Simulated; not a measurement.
# NiO2: magnetic order and moments, part 2 of 3

This session on NiO2 sets out to find which magnetic order is lowest.

DFT PBE, scalar-relativistic, plane waves, PAW for the base; runs at other levels say so in their headings and inputs. The steps go on from the part before. Steps at another level of theory say so in their titles or inputs.

## (6) Magnetic start with U = 2 eV: large parallel starting moments

The input, input.yaml:

```yaml
crystal:
  lattice:
    - [2.4377, -1.40705, 0.0]
    - [2.4377, 1.40705, 0.0]
    - [-1.60732, 0.0, 4.52531]
  atoms:
    - { symbol: Ni, position: [0.0, 0.0, 0.0], spin: 3.5 }
    - { symbol: O, position: [0.738, 0.738, 0.231] }
    - { symbol: O, position: [0.262, 0.262, 0.769] }
basis:
  ecutwfc: 420
kpoints:
  mp_grid: { grid: [12, 12, 6] }
hamiltonian:
  xc: pbe
  hubbard: { sites: [{ species: Ni, l: d, u_eff: 2.0 }] }
scf:
  occupations: { method: gaussian, width: 0.05 }
output:
  forces: true
  stress: true
  eigenvalues: true
  populations: true
magnetization:
  spin_polarized: true
```

Run with:

```console
$ dft run input.yaml --threads 1 --pin off --max-ram 2560MiB --backend cpu --events-out ev --progress --plain --runs-dir out
```

What it wrote:

```text
Warning: where an SCF of this run starts from atoms to list the orders of its open shells, Ni (site 0, from 0) starts with 2.00 μB on its 3d shell, in the place of the 3.50 μB that the deck gives it: its open shells can hold no more by Hund's first rule. To start from spheres of the given moment, type scf.initial_density.shell_occupations: []
Warning: RAYON_NUM_THREADS=1 ignored (pool sized by the plan → 1); use --threads N
Ni: projections on atomic orbitals take those of the free atom [Ne] 3s2 3p6 3d8 4s2, of charge +0.00 (hamiltonian.pseudopotentials.projection_atoms); the dataset's partial waves leave at most 1.6e-6 of an orbital's norm unspanned inside its sphere
O: projections on atomic orbitals take those of the free atom [He] 2s2 2p4, of charge +0.00 (hamiltonian.pseudopotentials.projection_atoms); the dataset's partial waves leave at most 1.9e-8 of an orbital's norm unspanned inside its sphere
Engine: dft, aarch64-unknown-linux-gnu
Pseudopotentials: kind: paw
Pseudopotential: Ni, paw, valence charge 18, recommended cutoff 420 eV (normal), Ni.paw
Pseudopotential: O, paw, valence charge 6, recommended cutoff 420 eV (normal), O.paw
Functional definition: PBE
  parameter kappa = 0.804
  parameter beta = 0.06672455060314922
  exchange = pbe_x(kappa = kappa, mu = beta*pi^2/3)
  correlation = pbe_c(beta = beta)
Crystal: 3 atoms, lattice volume = 31.043 Å³
Basis set: ecut = 420 eV, 613 PW (Γ), exchange–correlation on 40×40×72 points (8 copies of the dense FFT grid, shifted against one another)
Bands: 21, of which v1, the nominal top of the filled ones, is band 15 counted from 1 (14 counted from 0)
Symmetry: 4 space group operations
Space group: C2/m (ITA 12), of the structure as read, at distance tolerance 3.1e-5 Å
Magnetic group: BNS 12.58 (UNI 65), of the structure as read, at distance tolerance 3.1e-5 Å
k-points: 242 of 864
Non-local potential: Ni, projectors of the file, l = 0: 3, l = 1: 2, l = 2: 3, l = 3: 1
Non-local potential: O, projectors of the file, l = 0: 2, l = 1: 2, l = 2: 1
PAW form: soft (Blöchl's): semilocal exchange-correlation on the pseudo side does not see the compensation charge
PAW one-centre angular grid: Ni, 590 points (default); XC on 64 Gauss nodes
PAW one-centre angular grid: O, 110 points (default); XC on 64 Gauss nodes
Initial density: superposition of atomic densities (chi_scale 0.1, normalization cell, long waves kept (reshape's long-wave potential 0.20 eV rms))
Starting moments: Σ|m| = 3.5 μB on 1 of 3 sites
Initial wavefunctions: pseudopotential atomic-orbital guess
Functional: x = pbe(κ = 0.804, μ = 0.2195149727645171), c = pbe(β = 0.06672455060314922)
SCF iter   1: F=—  HF=-6972.850794 eV  |F-HF|=—  |Δ(HF+E_count)|=         —  Δρ=4.37e-1 (↑1.11e-1 ↓4.37e-1)  dr2=4.21e1  dr2_m=1.80e1  M=0.307 μB ∫|m|=0.533 μB  β_m=0.30  ethr=3.10e-3  ⟨swp⟩=5.4  Hψ=43189  notcnv=0
preconditioner: auto → none  [metal: Δε(μ)=0.001 eV  Ē_g=16.383 eV  σ=0.050 eV  W_gap=0.01  n_scr=8 (ndim 8)  ℏωp=31.3 eV  f_vac=0.065  D(μ)=2.16/eV (n_scr^D=28)  sad-step TF]
SCF iter   2: F=—  HF=-6969.626960 eV  |F-HF|=—  |Δ(HF+E_count)|=    3.22e0  Δρ=1.78e-1 (↑1.78e-1 ↓7.73e-2)  dr2=3.64e0  dr2_m=3.37e0  M=0.960 μB ∫|m|=1.318 μB  β_m=0.30  ethr=3.10e-3  ⟨swp⟩=3.7  Hψ=26902  notcnv=0  defer=794
SCF iter   3: F=—  HF=-6969.429493 eV  |F-HF|=—  |Δ(HF+E_count)|=   1.97e-1  Δρ=1.35e-1 (↑1.25e-1 ↓1.35e-1)  dr2=5.77e-1  dr2_m=4.51e0  M=0.140 μB ∫|m|=1.085 μB  β_m=0.30  ethr=3.10e-3  ⟨swp⟩=2.9  Hψ=23412  notcnv=0  defer=692
SCF iter   4: F=—  HF=-6969.828044 eV  |F-HF|=—  |Δ(HF+E_count)|=   3.99e-1  Δρ=1.17e-1 (↑1.17e-1 ↓8.16e-2)  dr2=5.23e-1  dr2_m=2.70e0  M=0.053 μB ∫|m|=1.005 μB  β_m=0.30  ethr=1.92e-3  ⟨swp⟩=2.4  Hψ=19319  notcnv=0  defer=802
SCF iter   5: F=—  HF=-6970.097516 eV  |F-HF|=—  |Δ(HF+E_count)|=   2.69e-1  Δρ=7.74e-2 (↑7.34e-2 ↓7.74e-2)  dr2=1.84e-2  dr2_m=1.60e0  M=0.002 μB ∫|m|=0.919 μB  β_m=0.30  ethr=1.74e-3  ⟨swp⟩=2.0  Hψ=13313  notcnv=0  defer=844
SCF iter   6: F=—  HF=-6970.256747 eV  |F-HF|=—  |Δ(HF+E_count)|=   1.59e-1  Δρ=5.99e-2 (↑5.99e-2 ↓5.47e-2)  dr2=8.13e-3  dr2_m=9.31e-1  M=0.000 μB ∫|m|=0.834 μB  β_m=0.30  ethr=6.12e-5  ⟨swp⟩=2.4  Hψ=18137  notcnv=0  defer=866
SCF iter   7: F=—  HF=-6970.340327 eV  |F-HF|=—  |Δ(HF+E_count)|=   8.36e-2  Δρ=4.45e-2 (↑4.33e-2 ↓4.45e-2)  dr2=5.16e-4  dr2_m=5.47e-1  M=0.000 μB ∫|m|=0.760 μB  β_m=0.30  ethr=2.71e-5  ⟨swp⟩=2.4  Hψ=17027  notcnv=0  defer=878
Mixer restart at iter 7: flushing history
spin-set hold released at iteration 7 (site moments contracting): the magnetisation degrees of freedom join the quasi-Newton model from the next iteration; the mixer history was flushed
SCF iter   8: F=—  HF=-6970.389089 eV  |F-HF|=—  |Δ(HF+E_count)|=   4.88e-2  Δρ=3.50e-2 (↑3.50e-2 ↓3.39e-2)  dr2=9.15e-4  dr2_m=3.38e-1  M=0.000 μB ∫|m|=0.691 μB  β_m=0.60  ethr=1.72e-6  ⟨swp⟩=2.0  Hψ=17071  notcnv=0  defer=878
SCF iter   9: F=—  HF=-6970.533313 eV  |F-HF|=—  |Δ(HF+E_count)|=   1.44e-1  Δρ=3.31e-2 (↑1.74e-2 ↓3.31e-2)  dr2=6.24e-1  dr2_m=1.85e-2  M=0.000 μB ∫|m|=0.392 μB  β_m=0.42  ethr=1.72e-6  ⟨swp⟩=3.5  Hψ=25619  notcnv=0  defer=884
SCF iter  10: F=—  HF=-6970.473404 eV  |F-HF|=—  |Δ(HF+E_count)|=   5.99e-2  Δρ=8.98e-3 (↑8.98e-3 ↓4.59e-3)  dr2=7.06e-3  dr2_m=1.22e-2  M=0.000 μB ∫|m|=0.375 μB  β_m=0.71  ethr=1.72e-6  ⟨swp⟩=3.4  Hψ=27337  notcnv=0  defer=905
SCF iter  11: F=—  HF=-6970.485033 eV  |F-HF|=—  |Δ(HF+E_count)|=   1.16e-2  Δρ=5.25e-3 (↑5.25e-3 ↓4.41e-3)  dr2=2.10e-4  dr2_m=6.61e-3  M=0.000 μB ∫|m|=0.264 μB  β_m=0.86  ethr=1.72e-6  ⟨swp⟩=2.5  Hψ=18595  notcnv=0  defer=906
SCF iter  12: F=—  HF=-6970.495253 eV  |F-HF|=—  |Δ(HF+E_count)|=   1.02e-2  Δρ=1.14e-3 (↑1.14e-3 ↓4.27e-4)  dr2=3.98e-4  dr2_m=9.75e-5  M=0.000 μB ∫|m|=0.030 μB  β_m=0.83  ethr=7.01e-7  ⟨swp⟩=3.0  Hψ=22716  notcnv=0  defer=906
SCF iter  13: F=—  HF=-6970.495315 eV  |F-HF|=—  |Δ(HF+E_count)|=   6.15e-5  Δρ=4.69e-4 (↑3.36e-4 ↓4.69e-4)  dr2=7.09e-5  dr2_m=1.51e-5  M=0.000 μB ∫|m|=0.008 μB  β_m=0.77  ethr=7.01e-7  ⟨swp⟩=2.1  Hψ=17299  notcnv=0  defer=906
SCF iter  14: F=—  HF=-6970.495306 eV  |F-HF|=—  |Δ(HF+E_count)|=   8.35e-6  Δρ=1.20e-4 (↑1.20e-4 ↓7.81e-5)  dr2=3.62e-6  dr2_m=1.82e-6  M=0.000 μB ∫|m|=0.001 μB  β_m=0.88  ethr=2.36e-7  ⟨swp⟩=2.1  Hψ=14973  notcnv=0  defer=906
SCF iter  15: F=—  HF=-6970.495308 eV  |F-HF|=—  |Δ(HF+E_count)|=   1.66e-6  Δρ=3.38e-5 (↑2.71e-5 ↓3.38e-5)  dr2=3.94e-8  dr2_m=2.49e-7  M=0.000 μB ∫|m|=0.001 μB  β_m=0.94  ethr=3.33e-10  ⟨swp⟩=9.5  Hψ=57370  notcnv=0
iter 16 did not close the SCF: its close was put off for a magnetic moment that had not settled (scf_convergence_deferred on its scf_iter line)
SCF iter  16: F=-6970.495308 eV  HF=-6970.495308 eV  |F-HF|=8.59e-9  |Δ(HF+E_count)|=   3.43e-7  Δρ=1.08e-5 (↑1.08e-5 ↓5.46e-6)  dr2=2.04e-8  dr2_m=1.19e-8  M=0.000 μB ∫|m|=0.000 μB  β_m=0.95  ethr=1.31e-10  ⟨swp⟩=4.9  Hψ=40998  notcnv=0
iter 17 did not close the SCF: its close was put off for a magnetic moment that had not settled (scf_convergence_deferred on its scf_iter line)
SCF iter  17: F=-6970.495308 eV  HF=-6970.495308 eV  |F-HF|=1.99e-9  |Δ(HF+E_count)|=   1.01e-8  Δρ=2.33e-6 (↑1.12e-6 ↓2.33e-6)  dr2=2.71e-9  dr2_m=5.68e-10  M=0.000 μB ∫|m|=0.000 μB  β_m=0.90  ethr=6.80e-11  ⟨swp⟩=2.0  Hψ=31303  notcnv=0
iter 18 did not close the SCF: its close was put off for a magnetic moment that had not settled (scf_convergence_deferred on its scf_iter line)
SCF iter  18: F=-6970.495308 eV  HF=-6970.495308 eV  |F-HF|=1.29e-9  |Δ(HF+E_count)|=  3.18e-11  Δρ=1.42e-6 (↑1.21e-6 ↓1.42e-6)  dr2=1.36e-9  dr2_m=3.94e-11  M=0.000 μB ∫|m|=0.000 μB  β_m=0.76  ethr=9.05e-12  ⟨swp⟩=2.0  Hψ=26636  notcnv=0
SCF iter  19: F=-6970.495308 eV  HF=-6970.495308 eV  |F-HF|=8.07e-10  |Δ(HF+E_count)|=  1.82e-10  Δρ=9.78e-7 (↑9.78e-7 ↓9.57e-7)  dr2=8.46e-10  dr2_m=1.55e-11  M=0.000 μB ∫|m|=0.000 μB  ethr=4.53e-12  ⟨swp⟩=1.2  Hψ=25794  notcnv=0
SCF 1 converged in 19 iterations: F = -6970.495308 eV  dr2 = 8.46e-10
Symmetry: 1 space group operations
k-points: 436 of 864 (time reversal used)
Starting moments: Σ|m| = 2 μB on 1 of 3 sites
SCF iter   1: F=—  HF=-6975.266331 eV  |F-HF|=—  |Δ(HF+E_count)|=         —  Δρ=3.44e-1 (↑9.51e-2 ↓3.44e-1)  dr2=4.62e1  dr2_m=6.07e0  M=0.183 μB ∫|m|=0.291 μB  β_m=0.30  ethr=3.10e-3  ⟨swp⟩=5.6  Hψ=78682  notcnv=0
preconditioner: auto → none  [metal: Δε(μ)=0.001 eV  Ē_g=16.426 eV  σ=0.050 eV  W_gap=0.01  n_scr=8 (ndim 8)  ℏωp=31.3 eV  f_vac=0.065  D(μ)=1.68/eV (n_scr^D=16)  sad-step TF]
SCF iter   2: F=—  HF=-6970.492111 eV  |F-HF|=—  |Δ(HF+E_count)|=    4.77e0  Δρ=1.57e-1 (↑1.57e-1 ↓7.39e-2)  dr2=3.26e0  dr2_m=2.23e0  M=0.076 μB ∫|m|=0.749 μB  β_m=0.29  ethr=3.10e-3  ⟨swp⟩=3.8  Hψ=49127  notcnv=0  defer=1427
SCF iter   3: F=—  HF=-6970.105181 eV  |F-HF|=—  |Δ(HF+E_count)|=   3.87e-1  Δρ=9.34e-2 (↑6.25e-2 ↓9.34e-2)  dr2=1.25e0  dr2_m=1.48e0  M=0.001 μB ∫|m|=0.686 μB  β_m=0.47  ethr=3.10e-3  ⟨swp⟩=3.0  Hψ=42877  notcnv=0  defer=1567
SCF iter   4: F=—  HF=-6970.361475 eV  |F-HF|=—  |Δ(HF+E_count)|=   2.56e-1  Δρ=5.54e-2 (↑5.54e-2 ↓2.30e-2)  dr2=3.63e-1  dr2_m=3.20e-1  M=0.000 μB ∫|m|=0.597 μB  β_m=0.48  ethr=3.10e-3  ⟨swp⟩=2.1  Hψ=28724  notcnv=0  defer=1625
SCF iter   5: F=—  HF=-6970.464541 eV  |F-HF|=—  |Δ(HF+E_count)|=   1.03e-1  Δρ=3.19e-2 (↑3.19e-2 ↓5.92e-3)  dr2=2.20e-1  dr2_m=6.55e-2  M=0.000 μB ∫|m|=0.488 μB  β_m=0.74  ethr=1.21e-3  ⟨swp⟩=3.1  Hψ=29137  notcnv=0  defer=1629
SCF iter   6: F=—  HF=-6970.483794 eV  |F-HF|=—  |Δ(HF+E_count)|=         —  Δρ=1.08e-2 (↑1.08e-2 ↓5.50e-3)  dr2=1.69e-2  dr2_m=1.54e-2  M=0.000 μB ∫|m|=0.330 μB  β_m=0.74  ethr=7.33e-4  ⟨swp⟩=2.1  Hψ=24104  notcnv=0  defer=1629
Mixer restart at iter 6: flushing history
SCF iter   7: F=—  HF=-6970.507531 eV  |F-HF|=—  |Δ(HF+E_count)|=   2.37e-2  Δρ=2.04e-2 (↑9.03e-3 ↓2.04e-2)  dr2=2.17e-1  dr2_m=9.31e-3  M=0.000 μB ∫|m|=0.258 μB  β_m=0.74  ethr=5.62e-5  ⟨swp⟩=2.7  Hψ=35329  notcnv=0  defer=1632
SCF iter   8: F=—  HF=-6970.554119 eV  |F-HF|=—  |Δ(HF+E_count)|=   4.66e-2  Δρ=3.17e-2 (↑3.17e-2 ↓2.07e-2)  dr2=6.73e-1  dr2_m=8.69e-3  M=0.000 μB ∫|m|=0.227 μB  β_m=0.26  ethr=5.62e-5  ⟨swp⟩=3.0  Hψ=41329  notcnv=0  defer=1624  recentre
SCF iter   9: F=—  HF=-6970.489088 eV  |F-HF|=—  |Δ(HF+E_count)|=   6.50e-2  Δρ=7.40e-3 (↑2.34e-3 ↓7.40e-3)  dr2=6.31e-3  dr2_m=6.69e-3  M=0.000 μB ∫|m|=0.219 μB  β_m=0.10  ethr=5.62e-5  ⟨swp⟩=2.8  Hψ=38297  notcnv=0  defer=1622
SCF iter  10: F=—  HF=-6970.490877 eV  |F-HF|=—  |Δ(HF+E_count)|=   1.79e-3  Δρ=4.31e-3 (↑3.52e-3 ↓4.31e-3)  dr2=2.67e-4  dr2_m=4.33e-3  M=0.000 μB ∫|m|=0.177 μB  β_m=0.22  ethr=2.10e-5  ⟨swp⟩=1.5  Hψ=22277  notcnv=0  defer=1622
SCF iter  11: F=—  HF=-6970.494980 eV  |F-HF|=—  |Δ(HF+E_count)|=   4.10e-3  Δρ=2.16e-3 (↑1.28e-3 ↓2.16e-3)  dr2=2.23e-3  dr2_m=4.55e-4  M=0.000 μB ∫|m|=0.058 μB  β_m=0.22  ethr=8.91e-7  ⟨swp⟩=2.9  Hψ=34232  notcnv=0  defer=1622
SCF iter  12: F=—  HF=-6970.495245 eV  |F-HF|=—  |Δ(HF+E_count)|=   2.65e-4  Δρ=6.28e-4 (↑4.02e-4 ↓6.28e-4)  dr2=1.85e-4  dr2_m=1.51e-5  M=0.000 μB ∫|m|=0.006 μB  β_m=0.39  ethr=8.91e-7  ⟨swp⟩=2.1  Hψ=27322  notcnv=0  defer=1622
an SCF from ferromagnetic starting moments (2.00, 0.00, 0.00 Bohr magnetons, atom by atom) was given up at its iteration 12, 0.06 meV above the state that the run had reached, since its moments had collapsed: that state stands; the SCF set out from the atoms and, under a Hubbard term, can stand on another filling of the shells than the run's state, so that by this SCF it is not known whether that order lies lower
WARN: the starting moments were not kept: the SCF closed with an absolute magnetisation of 3.7e-6 μB, where they sum to 3.5 μB in size (1 site). That is at most 0.1 of that sum. Measured as dr2_m measures the in/out step, that magnetisation stands 1.0e-11 eV from none, at or under the dr2_threshold of 1.0e-7 eV: it is no larger than a step whose dr2_m would equal this threshold. The system may hold no moment; this SCF shows only that its start led to no more than that. To try another start: raise the starting moments (crystal.atoms[].spin, magnetization.per_species, magnetization.initial_magnetization, or on a non-collinear deck that types none of these the spinor_matrix: blocks that start its atoms; where the total moment is fixed, keep their sum and leave initial_magnetization as it is; typed ones take the place of any that the run laid by itself, positive ones on a crystal's lanthanoids without a Hubbard term where scf.initial_density.shell_occupations: [] is typed) or, if the notice of its spin-set hold's release reads "site moments contracting" or "site moments show no strong build", lengthen the hold (scf.mixing.spin_hold: { on: { confirm: 4 } }). Each may lead to a state that holds a moment. A second SCF, from the converged charge density, with the starting moments and any scf.initial_density.shell_occupations laid on it anew, would have followed, and was not run: the deck does not ask for one (magnetization.retry_lost_moments is false, the default). To let it run, set magnetization.retry_lost_moments: true and run the deck again, where that key's refused combinations let it; where memory then withholds it, that run's warning says so.
SCF converged after 19 iterations
Magnetization: 0.0000 μB (15.0000 up, 15.0000 down)
Absolute magnetization: 0.0000 μB (∫|ρ↑−ρ↓|, with the PAW one-centre terms)
Spin contamination: 0.0000 ħ² per cell (⟨S²⟩ above its minimum at these occupations)
Per-site moments (μB) at R_I (Å): [(6.091094589305925e-7, 0.7929389437915166), (-2.3463715841159666e-7, 0.7929389437915167), (-2.3463715837589488e-7, 0.7929389437915166)]
Free energy (F): -6970.495308 eV
Harris-Foulkes:  -6970.495308 eV  (|F-HF|=8.07e-10)
Internal energy: -6970.495308 eV  (E = F + TS)
E sigma→0 (E₀):  -6970.495308 eV
Fermi energy:    7.540897 eV
--- Per-component energies (eV) ---
  E_band       = -497.456902
  E_kinetic    = 619.706156
  E_local      = -5706.097352  (includes V_loc(G=0)·N_el)
  E_nonlocal   = 723.662753
  E_hartree    = 2371.828257
  E_xc         = -229.708790
  E_vxc        = -294.082679  (∫ρ·V_xc dr)
  E_hubbard    = 1.037099  (on-site DFT+U / exact-exchange correction)
  E_vhub       = -6.128192  (the Hubbard potential's part of the band-sum identity)
  E_paw        = -1935.360468  (= ΣΔE_a)
  E_vpaw       = -578.181254  (= ΣTr[D̂ρ^β])
  E_aug_tail   = 0.005035  (compensation charges beyond the density's cutoff)
  E_ewald      = -2815.567998
  E_smearing   = -0.000000  (= −TS)
  E_closure    = 0.000000  (closes the sum)
  Σ components = -6970.495308   (vs F -6970.495308, Δ=0.00e0)
--- Forces (eV/Å), atoms counted from 1 ---
  atom   1  Ni     0.00000000     0.00000000     0.00000000
  atom   2  O      0.23747020     0.00000000    -1.68433697
  atom   3  O     -0.23747020    -0.00000000     1.68433697
  max |Σ_I F_I| component: 2.78e-17 eV/Å
--- Stress (GPa, compression-positive) ---
       -8.421722      -0.000000       2.492174
       -0.000000      -6.729047       0.000000
        2.492174       0.000000     -14.054302
  P = ⅓ Tr σ = -9.7350 GPa (-97.350 kbar)
--- Band table (eV; the first three rows and the last of 484) ---
  k-point 0 ↑: bands = ["-96.5336", "-56.9323", "-56.9025", "-56.7884", "-11.6290", "-9.6609", "1.3819", "2.5427", "2.5924", "4.6603", "4.7327", "6.1606", "6.5362", "6.6036", "6.9367", "9.1762", "9.3052", "14.6948", "18.3327", "22.8722", "26.8747"]
  k-point 1 ↑: bands = ["-96.5336", "-56.9323", "-56.9025", "-56.7884", "-11.5791", "-9.7406", "1.5684", "2.5493", "2.5971", "4.6623", "4.7349", "6.0051", "6.5085", "6.5830", "6.7936", "9.1882", "9.3229", "15.0360", "18.2557", "22.8821", "26.9797"]
  k-point 2 ↑: bands = ["-96.5337", "-56.9323", "-56.9025", "-56.7884", "-11.4655", "-9.9125", "2.0029", "2.5626", "2.6066", "4.6665", "4.7394", "5.5361", "6.4536", "6.5414", "6.6262", "9.2114", "9.3575", "15.8317", "17.9473", "22.9666", "27.2074"]
  k-point 241 ↓: bands = ["-96.5297", "-56.9465", "-56.9432", "-56.7821", "-9.9739", "-9.8192", "1.2574", "2.9311", "3.1208", "3.1254", "5.0646", "5.2176", "5.2786", "5.4470", "5.9187", "8.5846", "9.1633", "19.6659", "20.1040", "22.2097", "23.9300"]
Occupation matrices written to <dir>
--- Löwdin populations: 3 sites ---
  site symbol       q [e]    m [muB]
     0     Ni     16.7731     0.0000
     1      O      6.5548    -0.0000
     2      O      6.5548    -0.0000
  spilling = 0.003914 (of n_electrons = 30.000000)
```

It took 93 s on 1 thread of Arm Neoverse V2, shared host; peak memory 0.84 GiB.

This run gives -2323.4984 eV/atom at zero smearing, pressure -9.74 GPa, largest force 1.701 eV/Å and a gap of 1.04 eV on the mesh. The moments have vanished. The log warns that the starting moments were lost.

## (7) Start: no spin polarisation, with U = 4 eV

The input, input.yaml:

```yaml
crystal:
  lattice:
    - [2.4377, -1.40705, 0.0]
    - [2.4377, 1.40705, 0.0]
    - [-1.60732, 0.0, 4.52531]
  atoms:
    - { symbol: Ni, position: [0.0, 0.0, 0.0] }
    - { symbol: O, position: [0.738, 0.738, 0.231] }
    - { symbol: O, position: [0.262, 0.262, 0.769] }
basis:
  ecutwfc: 420
kpoints:
  mp_grid: { grid: [12, 12, 6] }
hamiltonian:
  xc: pbe
  hubbard: { sites: [{ species: Ni, l: d, u_eff: 4.0 }] }
scf:
  occupations: { method: gaussian, width: 0.05 }
output:
  forces: true
  stress: true
  eigenvalues: true
```

Run with:

```console
$ dft run input.yaml --threads 1 --pin off --max-ram 2560MiB --backend cpu --events-out ev --progress --plain --runs-dir out
```

What it wrote (excerpt; [...] marks lines left out):

```text
Warning: RAYON_NUM_THREADS=1 ignored (pool sized by the plan → 1); use --threads N
Ni: projections on atomic orbitals take those of the free atom [Ne] 3s2 3p6 3d8 4s2, of charge +0.00 (hamiltonian.pseudopotentials.projection_atoms); the dataset's partial waves leave at most 1.6e-6 of an orbital's norm unspanned inside its sphere
[...]
--- Stress (GPa, compression-positive) ---
       -8.388570      -0.000000       2.627550
       -0.000000      -6.472732       0.000000
        2.627550       0.000000     -13.391471
  P = ⅓ Tr σ = -9.4176 GPa (-94.176 kbar)
--- Band table (eV; the first three rows and the last of 242) ---
  k-point 0: bands = ["-96.4370", "-56.8409", "-56.8117", "-56.6894", "-11.6391", "-9.6726", "0.9896", "2.3026", "2.3134", "3.9678", "4.0772", "5.6425", "6.5239", "6.5910", "6.9238", "9.1395", "9.2772", "14.6961", "18.3386"]
[...]
Occupation matrices written to <dir>
```

It took 14 s on 1 thread of Arm Neoverse V2, shared host; peak memory 0.45 GiB.

Result: -2323.1554 eV/atom at zero smearing, pressure -9.42 GPa, largest force 1.644 eV/Å and a gap of 1.08 eV on the mesh.

[end of part 2 of 3]
